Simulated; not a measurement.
# KTaO3: the dielectric function from several functionals, part 4 of 4

How does KTaO3 absorb light if electrons and holes don't interact? Plan: HSE06 for the gap; optics with PBE on 6×6×6; optics with r2SCAN on 6×6×6; optics with PBE and scissors to the HSE06 gap on 6×6×6; optics with PBE with spin-orbit coupling on 4×4×4.

Plane waves, PAW; no local fields, no excitons; no spin-orbit coupling unless a run is so named. The steps go on from the part before.

## (6) Optics, PBE with spin-orbit coupling

input.yaml

```yaml
crystal:
  lattice:
    - [3.990130971, 0.0, 0.0]
    - [0.0, 3.990130971, 0.0]
    - [0.0, 0.0, 3.990130971]
  atoms:
    - { symbol: K, position: [0.5, 0.5, 0.5] }
    - { symbol: Ta, position: [0.0, 0.0, 0.0] }
    - { symbol: O, position: [0.5, 0.0, 0.0] }
    - { symbol: O, position: [0.0, 0.5, 0.0] }
    - { symbol: O, position: [0.0, 0.0, 0.5] }
kpoints:
  mp_grid: { grid: [4, 4, 4] }
hamiltonian:
  xc: pbe
scf:
  occupations: { method: fixed }
  n_extra_bands: 36
magnetization:
  noncollinear: true
  spin_orbit: true
output:
  optics: { e_range: [0, 14], de: 0.05, sigma: 0.1, bands: scf }
```

On the command line:

```
dft run input.yaml --threads 4 --pin off --max-ram 5529MiB --backend cpu --events-out ev --progress --plain --runs-dir out
```

The program printed:

```text
Warning: RAYON_NUM_THREADS=4 ignored (pool sized by the plan → 4); use --threads N
scf.n_extra_bands = 36 over 40 filled bands (N_el = 40.0): the run solves 76 bands
Engine: dft, x86_64-unknown-linux-gnu
Pseudopotentials: kind: paw_fr
Pseudopotential: K, paw_fr, valence charge 9, recommended cutoff 420 eV (normal), K.paw#standard-fr
Pseudopotential: Ta, paw_fr, valence charge 13, recommended cutoff 420 eV (normal), Ta.paw#standard-fr
Pseudopotential: O, paw_fr, valence charge 6, recommended cutoff 420 eV (normal), O.paw#standard-fr
Functional definition: PBE
  parameter kappa = 0.804
  parameter beta = 0.06672455060314922
  exchange = pbe_x(kappa = kappa, mu = beta*pi^2/3)
  correlation = pbe_c(beta = beta)
non-collinear run that drives no moment, with spin-orbit: no starting moment large enough to seed its density (crystal.atoms[].spin), no starting occupations that ask for one, no magnetisation constraint and no magnetic field, so the semilocal B_xc is pinned to zero
Crystal: 5 atoms, lattice volume = 63.527 Å³
Basis set: ecut = 420 eV, 1237 PW (Γ)
Bands: 76, of which v1, the nominal top of the filled ones, is band 40 counted from 1 (39 counted from 0)
Symmetry: 48 space group operations + 48 with time reversal
Magnetic group: BNS 221.93 (UNI 1595), of the structure as read, at distance tolerance 4.0e-5 Å
k-points: 10 of 64
Projection manifold: j_resolved (fully-relativistic pseudo-atomic orbitals)
Non-local potential: K, projectors of the file, l = 0: 3, l = 1: 4, l = 2: 4
Non-local potential: Ta, projectors of the file, l = 0: 3, l = 1: 4, l = 2: 4, l = 3: 2
Non-local potential: O, projectors of the file, l = 0: 2, l = 1: 4, l = 2: 2
PAW form: soft (Blöchl's): semilocal exchange-correlation on the pseudo side does not see the compensation charge
PAW one-centre angular grid: K, 110 points (default); XC on 64 Gauss nodes
PAW one-centre angular grid: Ta, 590 points (default); XC on 64 Gauss nodes
PAW one-centre angular grid: O, 110 points (default); XC on 64 Gauss nodes
Initial density: superposition of atomic densities (chi_scale 0.1, normalization cell, long waves kept (reshape's long-wave potential 0.00 eV rms))
Initial wavefunctions: pseudopotential atomic-orbital guess
Functional: x = pbe(κ = 0.804, μ = 0.2195149727645171), c = pbe(β = 0.06672455060314922)
SCF iter   1: F=—  HF=-13201.309087 eV  |F-HF|=—  |Δ(HF+E_count)|=         —  Δρ=5.80e-2  dr2=2.07e0  dr2_m=0.00e0 (ungated)  ethr=3.10e-3  |M|=0.00e0 ∫|m|=0.00e0 μB  |m|>n=0.0e0 m-floor=0.0e0 τ_xc=0.0e0  β_m=0.30  ⟨swp⟩=4.5  Hψ=1422  notcnv=0  defer=308
preconditioner: auto → Resta (q_TF=auto, 2.526 Å⁻¹)  ε∞=2.8  [insulator: Δε(μ)=2.645 eV  Ē_g=19.196 eV  n_scr=18 (ndim 8)  ℏωp=25.5 eV  f_vac=0.000  ε∞_Penn≈2.8]
spin=Noncollinear: Resta preconditioning applied to the charge; magnetization (m_x, m_y, m_z) channels mix plain (no charge-response kernel on spin).
SCF iter   2: F=—  HF=-13200.938801 eV  |F-HF|=—  |Δ(HF+E_count)|=   3.70e-1  Δρ=3.97e-2  dr2=8.55e-1  dr2_m=0.00e0 (ungated)  ethr=3.10e-3  |M|=0.00e0 ∫|m|=0.00e0 μB  |m|>n=0.0e0 m-floor=0.0e0 τ_xc=0.0e0  β_m=0.54  ⟨swp⟩=2.0  Hψ=458  notcnv=0  defer=320
SCF iter   3: F=—  HF=-13200.750900 eV  |F-HF|=—  |Δ(HF+E_count)|=   1.88e-1  Δρ=1.18e-2  dr2=7.94e-2  dr2_m=0.00e0 (ungated)  ethr=2.14e-3  |M|=0.00e0 ∫|m|=0.00e0 μB  |m|>n=0.0e0 m-floor=0.0e0 τ_xc=0.0e0  β_m=0.54  ⟨swp⟩=2.1  Hψ=417  notcnv=0  defer=318
SCF iter   4: F=—  HF=-13200.748852 eV  |F-HF|=—  |Δ(HF+E_count)|=   2.05e-3  Δρ=4.56e-3  dr2=7.20e-3  dr2_m=0.00e0 (ungated)  ethr=1.99e-4  |M|=0.00e0 ∫|m|=0.00e0 μB  |m|>n=0.0e0 m-floor=0.0e0 τ_xc=0.0e0  β_m=0.74  ⟨swp⟩=3.1  Hψ=410  notcnv=0  defer=320
SCF iter   5: F=—  HF=-13200.751986 eV  |F-HF|=—  |Δ(HF+E_count)|=   3.13e-3  Δρ=6.99e-4  dr2=2.47e-4  dr2_m=0.00e0 (ungated)  ethr=1.80e-5  |M|=0.00e0 ∫|m|=0.00e0 μB  |m|>n=0.0e0 m-floor=0.0e0 τ_xc=0.0e0  β_m=0.87  ⟨swp⟩=2.0  Hψ=371  notcnv=0  defer=320
SCF iter   6: F=—  HF=-13200.752191 eV  |F-HF|=—  |Δ(HF+E_count)|=   2.05e-4  Δρ=1.35e-4  dr2=1.03e-5  dr2_m=0.00e0 (ungated)  ethr=6.19e-7  |M|=0.00e0 ∫|m|=0.00e0 μB  |m|>n=0.0e0 m-floor=0.0e0 τ_xc=0.0e0  β_m=0.93  ⟨swp⟩=2.0  Hψ=419  notcnv=0  defer=320
SCF iter   7: F=—  HF=-13200.752202 eV  |F-HF|=—  |Δ(HF+E_count)|=   1.18e-5  Δρ=2.50e-5  dr2=3.51e-7  dr2_m=0.00e0 (ungated)  ethr=2.58e-8  |M|=0.00e0 ∫|m|=0.00e0 μB  |m|>n=0.0e0 m-floor=0.0e0 τ_xc=0.0e0  β_m=0.97  ⟨swp⟩=2.1  Hψ=343  notcnv=0  defer=304
SCF iter   8: F=—  HF=-13200.752202 eV  |F-HF|=—  |Δ(HF+E_count)|=   7.33e-7  Δρ=4.39e-6  dr2=1.30e-8  dr2_m=0.00e0 (ungated)  ethr=8.77e-10  |M|=0.00e0 ∫|m|=0.00e0 μB  |m|>n=0.0e0 m-floor=0.0e0 τ_xc=0.0e0  β_m=0.98  ⟨swp⟩=2.0  Hψ=503  notcnv=0  defer=304
SCF iter   9: F=—  HF=-13200.752202 eV  |F-HF|=—  |Δ(HF+E_count)|=   2.66e-8  Δρ=5.70e-7  dr2=1.53e-10  dr2_m=0.00e0 (ungated)  ethr=3.24e-11  |M|=0.00e0 ∫|m|=0.00e0 μB  |m|>n=0.0e0 m-floor=0.0e0 τ_xc=0.0e0  β_m=0.99  ⟨swp⟩=2.0  Hψ=380  notcnv=0  defer=304
SCF iter  10: F=-13200.752202 eV  HF=-13200.752202 eV  |F-HF|=0.00e0  |Δ(HF+E_count)|=  3.91e-10  Δρ=8.82e-8  dr2=4.17e-12  dr2_m=0.00e0 (ungated)  ethr=1.00e-12  |M|=0.00e0 ∫|m|=0.00e0 μB  |m|>n=0.0e0 m-floor=0.0e0 τ_xc=0.0e0  ⟨swp⟩=13.0  Hψ=2486  notcnv=0
SCF 1 converged in 10 iterations: F = -13200.752202 eV  dr2 = 4.17e-12
Optics k sum: 0 of 10 k-points
[...]
SCF converged after 10 iterations
Magnetization: |M| = 0.0000 μB,  M = (+0.0000, +0.0000, +0.0000) μB
Absolute magnetization: 0.0000 μB (∫|m|)
  site 0: m = (+0.0000, +0.0000, +0.0000) μB, |m| = 0.0000 μB  (R = 1.16 Å)
  site 1: m = (+0.0000, +0.0000, +0.0000) μB, |m| = 0.0000 μB  (R = 0.82 Å)
  site 2: m = (+0.0000, +0.0000, +0.0000) μB, |m| = 0.0000 μB  (R = 0.82 Å)
  site 3: m = (+0.0000, +0.0000, +0.0000) μB, |m| = 0.0000 μB  (R = 0.82 Å)
  site 4: m = (+0.0000, +0.0000, +0.0000) μB, |m| = 0.0000 μB  (R = 0.82 Å)
Free energy (F): -13200.752202 eV
Harris-Foulkes:  -13200.752202 eV  (|F-HF|=0.00e0)
Internal energy: -13200.752202 eV  (E = F + TS)
E sigma→0 (E₀):  -13200.752202 eV
Fermi energy:    8.779960 eV
--- Per-component energies (eV) ---
  E_band       = -255.316299
  E_kinetic    = 1146.445142
  E_local      = -2224.554371  (includes V_loc(G=0)·N_el)
  E_nonlocal   = 167.105813
  E_hartree    = 778.668098
  E_xc         = -575.858447
  E_vxc        = -652.745751  (∫ρ·V_xc dr)
  E_paw        = -9672.523131  (= ΣΔE_a)
  E_vpaw       = -248.910779  (= ΣTr[D̂ρ^β])
  E_aug_tail   = 0.007434  (compensation charges beyond the density's cutoff)
  E_ewald      = -2820.042741
  E_smearing   = -0.000000  (= −TS)
  E_closure    = 0.000000  (closes the sum)
  Σ components = -13200.752202   (vs F -13200.752202, Δ=0.00e0)
--- Band table (eV; the first three rows and the last of 10) ---
  k-point 0: bands = ["-58.6074", "-58.6074", "-31.5142", "-31.5142", "-22.8532", "-22.8532", "-22.8532", "-22.8532", "-18.5348", "-18.5348", "-8.7469", "-8.7469", "-8.0573", "-8.0573", "-8.0573", "-8.0573", "-2.2633", "-2.2633", "-1.9956", "-1.9956", "-1.9956", "-1.9956", "5.8230", "5.8230", "6.5998", "6.5998", "6.5998", "6.5998", "7.7193", "7.7193", "7.7193", "7.7193", "7.7349", "7.7349", "8.0570", "8.0570", "8.2260", "8.2260", "8.2260", "8.2260", "10.8412", "10.8412", "10.8412", "10.8412", "11.2558", "11.2558", "15.3983", "15.3983", "15.6158", "15.6158", "15.6158", "15.6158", "16.8536", "16.8536", "16.8536", "16.8536", "19.9458", "19.9458", "19.9458", "19.9458", "19.9994", "19.9994", "22.8468", "22.8468", "24.8746", "24.8746", "25.2345", "25.2345", "25.2345", "25.2345", "28.5103", "28.5103", "28.5103", "28.5103", "29.8503", "29.8503"]
  k-point 1: bands = ["-58.6072", "-58.6072", "-31.5188", "-31.5188", "-22.8994", "-22.8994", "-22.8506", "-22.8506", "-18.5205", "-18.5205", "-8.6481", "-8.6481", "-8.0459", "-8.0459", "-7.6869", "-7.6869", "-2.2266", "-2.2266", "-1.9776", "-1.9776", "-1.9408", "-1.9408", "4.8518", "4.8518", "6.1329", "6.1329", "6.4824", "6.4824", "6.9344", "6.9344", "7.0567", "7.0567", "7.1265", "7.1265", "7.4893", "7.4893", "7.9395", "7.9395", "8.0789", "8.0789", "11.0336", "11.0336", "12.3380", "12.3380", "12.6139", "12.6139", "15.6466", "15.6466", "16.2466", "16.2466", "17.2859", "17.2859", "17.5384", "17.5384", "17.9631", "17.9631", "19.5726", "19.5726", "20.0455", "20.0455", "20.0800", "20.0800", "22.7411", "22.7411", "24.7515", "24.7515", "25.2336", "25.2336", "25.4636", "25.4636", "27.8183", "27.8183", "28.5505", "28.5505", "29.8998", "29.8998"]
  k-point 2: bands = ["-58.6070", "-58.6070", "-31.5234", "-31.5234", "-22.9445", "-22.9445", "-22.8480", "-22.8480", "-18.5063", "-18.5063", "-8.6470", "-8.6470", "-8.0344", "-8.0344", "-7.1323", "-7.1323", "-2.1932", "-2.1932", "-1.9596", "-1.9596", "-1.8812", "-1.8812", "3.3608", "3.3608", "6.1899", "6.1899", "6.2070", "6.2070", "6.2754", "6.2754", "6.6668", "6.6668", "6.6865", "6.6865", "7.2724", "7.2724", "7.8664", "7.8664", "8.0232", "8.0232", "11.1230", "11.1230", "13.6735", "13.6735", "13.9478", "13.9478", "15.6781", "15.6781", "17.2965", "17.2965", "17.8884", "17.8884", "18.2867", "18.2867", "19.2083", "19.2083", "19.9542", "19.9542", "19.9894", "19.9894", "20.1604", "20.1604", "21.6120", "21.6120", "23.6008", "23.6008", "26.5766", "26.5766", "26.6977", "26.6977", "26.7135", "26.7135", "27.2993", "27.2993", "28.9433", "28.9433"]
  k-point 9: bands = ["-58.6063", "-58.6063", "-31.5414", "-31.5414", "-22.9783", "-22.9783", "-22.9783", "-22.9783", "-18.4778", "-18.4778", "-7.4311", "-7.4311", "-6.9424", "-6.9424", "-6.9424", "-6.9424", "-2.5021", "-2.5021", "-2.2614", "-2.2614", "-2.2614", "-2.2614", "3.2851", "3.2851", "3.4117", "3.4117", "3.4117", "3.4117", "4.8750", "4.8750", "4.8750", "4.8750", "4.9168", "4.9168", "8.7613", "8.7613", "8.7800", "8.7800", "8.7800", "8.7800", "15.1117", "15.1117", "15.1117", "15.1117", "15.5946", "15.5946", "17.5288", "17.5288", "17.7363", "17.7363", "17.7363", "17.7363", "19.6210", "19.6210", "20.8607", "20.8607", "20.8607", "20.8607", "21.5266", "21.5266", "21.5266", "21.5266", "23.4056", "23.4056", "23.4337", "23.4337", "23.4337", "23.4337", "24.2623", "24.2623", "25.4606", "25.4606", "26.4472", "26.4472", "26.4472", "26.4472"]
```

Run time: 36 s. Hardware: 4 threads of Intel Xeon Platinum 8488C (Sapphire Rapids), shared host; peak memory 1 GiB.

From the head of optics.tsv:

```
# eps_inf(xx yy zz) = 5.284721 5.284721 5.284721
# eps_inf_bands = summed_by_request
# eps_inf_summed_bands(xx yy zz) = 5.284721 5.284721 5.284721
# eps2_relative_error = 0.0043
# eps_inf_relative_error = 0.0037
# f_sum_n_eff(xx yy zz) = 23.141096 23.141096 23.141096 of n_electrons = 40.000000
# n_bands = 76
# valid_up_to_ev = 16.381573
# least_direct_gap_ev = 2.615228e0 at k(fractional) = 0.000000 0.000000 0.000000, k_point = 0, channel = 0, bands = 39 40 (counted from 0)
```

The dielectric function from optics.tsv (isotropic), one row in 15 (narrow peaks fall between the rows):

```
E (eV)  ε₂ xx  ε₁ xx
  2.40   0.00   6.71
  3.15   3.17   9.17
  3.90   4.86   6.02
  4.65   5.26   4.49
  5.40   5.46   3.06
  6.15   6.35  -0.33
  6.90   0.47   0.87
  7.65   1.55   3.88
  8.40   2.53   3.55
  9.15   4.77   3.82
  9.90   5.26   1.05
 10.65   2.90  -0.35
 11.40   2.25   0.26
 12.15   2.39   0.74
 12.90   2.18   0.77
 13.65   2.02   0.09
```

Tallest peaks of ε₂: 5.4 at 5.15 eV, 6.4 at 6.10 eV, 5.4 at 9.45 eV.

## (7) Comparison

```
                       level   mesh  least direct gap on the mesh (eV)    ε∞  tallest peak of ε₂  time
                         PBE  6×6×6                               2.83  5.46      7.1 at 6.10 eV  10 s
                      r2SCAN  6×6×6                               3.26  4.90      6.6 at 6.50 eV  14 s
      PBE + 1.39 eV scissors  6×6×6                               4.22  4.69      7.1 at 7.50 eV  10 s
PBE with spin-orbit coupling  4×4×4                               2.62  5.28      6.4 at 6.10 eV  36 s
```

## (8) Results

The summary covers parts 1 to 4.

```
                                        quantity           value
                                         ε∞, PBE            5.46
                                      ε∞, r2SCAN            4.90
                      ε∞, PBE + 1.39 eV scissors            4.69
                ε∞, PBE with spin-orbit coupling            5.28
                         tallest peak of ε₂, PBE  7.1 at 6.10 eV
                      tallest peak of ε₂, r2SCAN  6.6 at 6.50 eV
      tallest peak of ε₂, PBE + 1.39 eV scissors  7.1 at 7.50 eV
tallest peak of ε₂, PBE with spin-orbit coupling  6.4 at 6.10 eV
                                HSE06 direct gap         4.22 eV
```

What this shows: PBE + 1.39 eV scissors has the widest direct gap (4.22 eV) and PBE with spin-orbit coupling the narrowest (2.62 eV); ε∞ is 4.69 and 5.28. Spin-orbit coupling moves the direct gap by -0.21 eV; ε∞ doesn't compare between these two runs, as the bands summed differ. The meshes differ between the runs, and peak heights and places move with the mesh, so part of any difference isn't the level's. Local fields and excitons are left out: both change ε∞, and without excitons the onset lacks its lines.
